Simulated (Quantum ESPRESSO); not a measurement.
**BIr: equation of state with PBEsol**

Crystal: BIr.

```
Ir B
1.0
     3.04211    0.00000    0.00000
    -1.52105    2.63454    0.00000
     0.00000    0.00000    2.70297
Ir B
1 1
Cartesian
  1.5211 0.8782 0.0000
  0.0000 0.0000 1.3515
```

The cell comes from a database or a generator and needn't be the stable form of this composition.

```
Program             : Quantum ESPRESSO 7.5
Task                : equation of state
Functional          : PBEsol
Potentials or basis : GBRV 1.5 PBEsol
Cutoff              : 612 eV
Density cutoff      : 4898 eV
k mesh              : 10 × 10 × 10
Occupations         : fermi-dirac, width 0.05 eV
Spin                : no spin polarisation
```

```
Equilibrium volume                        : 10.66 Å³/atom
Bulk modulus at fixed shape and positions : 335 GPa
Pressure derivative of the bulk modulus   : 4.5
```

Energy against volume, from the lowest point:
| volume (Å³/atom) | energy (meV/atom) |
| --- | --- |
| 10.182 | 23.82 |
| 10.398 | 6.66 |
| 10.615 | 0.00 |
| 10.832 | 2.75 |
| 11.048 | 13.92 |
| 11.265 | 32.60 |
| 11.481 | 58.02 |

All runs of the series together: 59 s on 2 threads of Arm Neoverse V1, on a shared host.

Caveat: the cell was scaled at fixed shape and fractional positions, which overstates the stiffness of a crystal with free parameters, most of all of layers and chains. Spin-orbit coupling is left out, which matters for the levels of Ir.
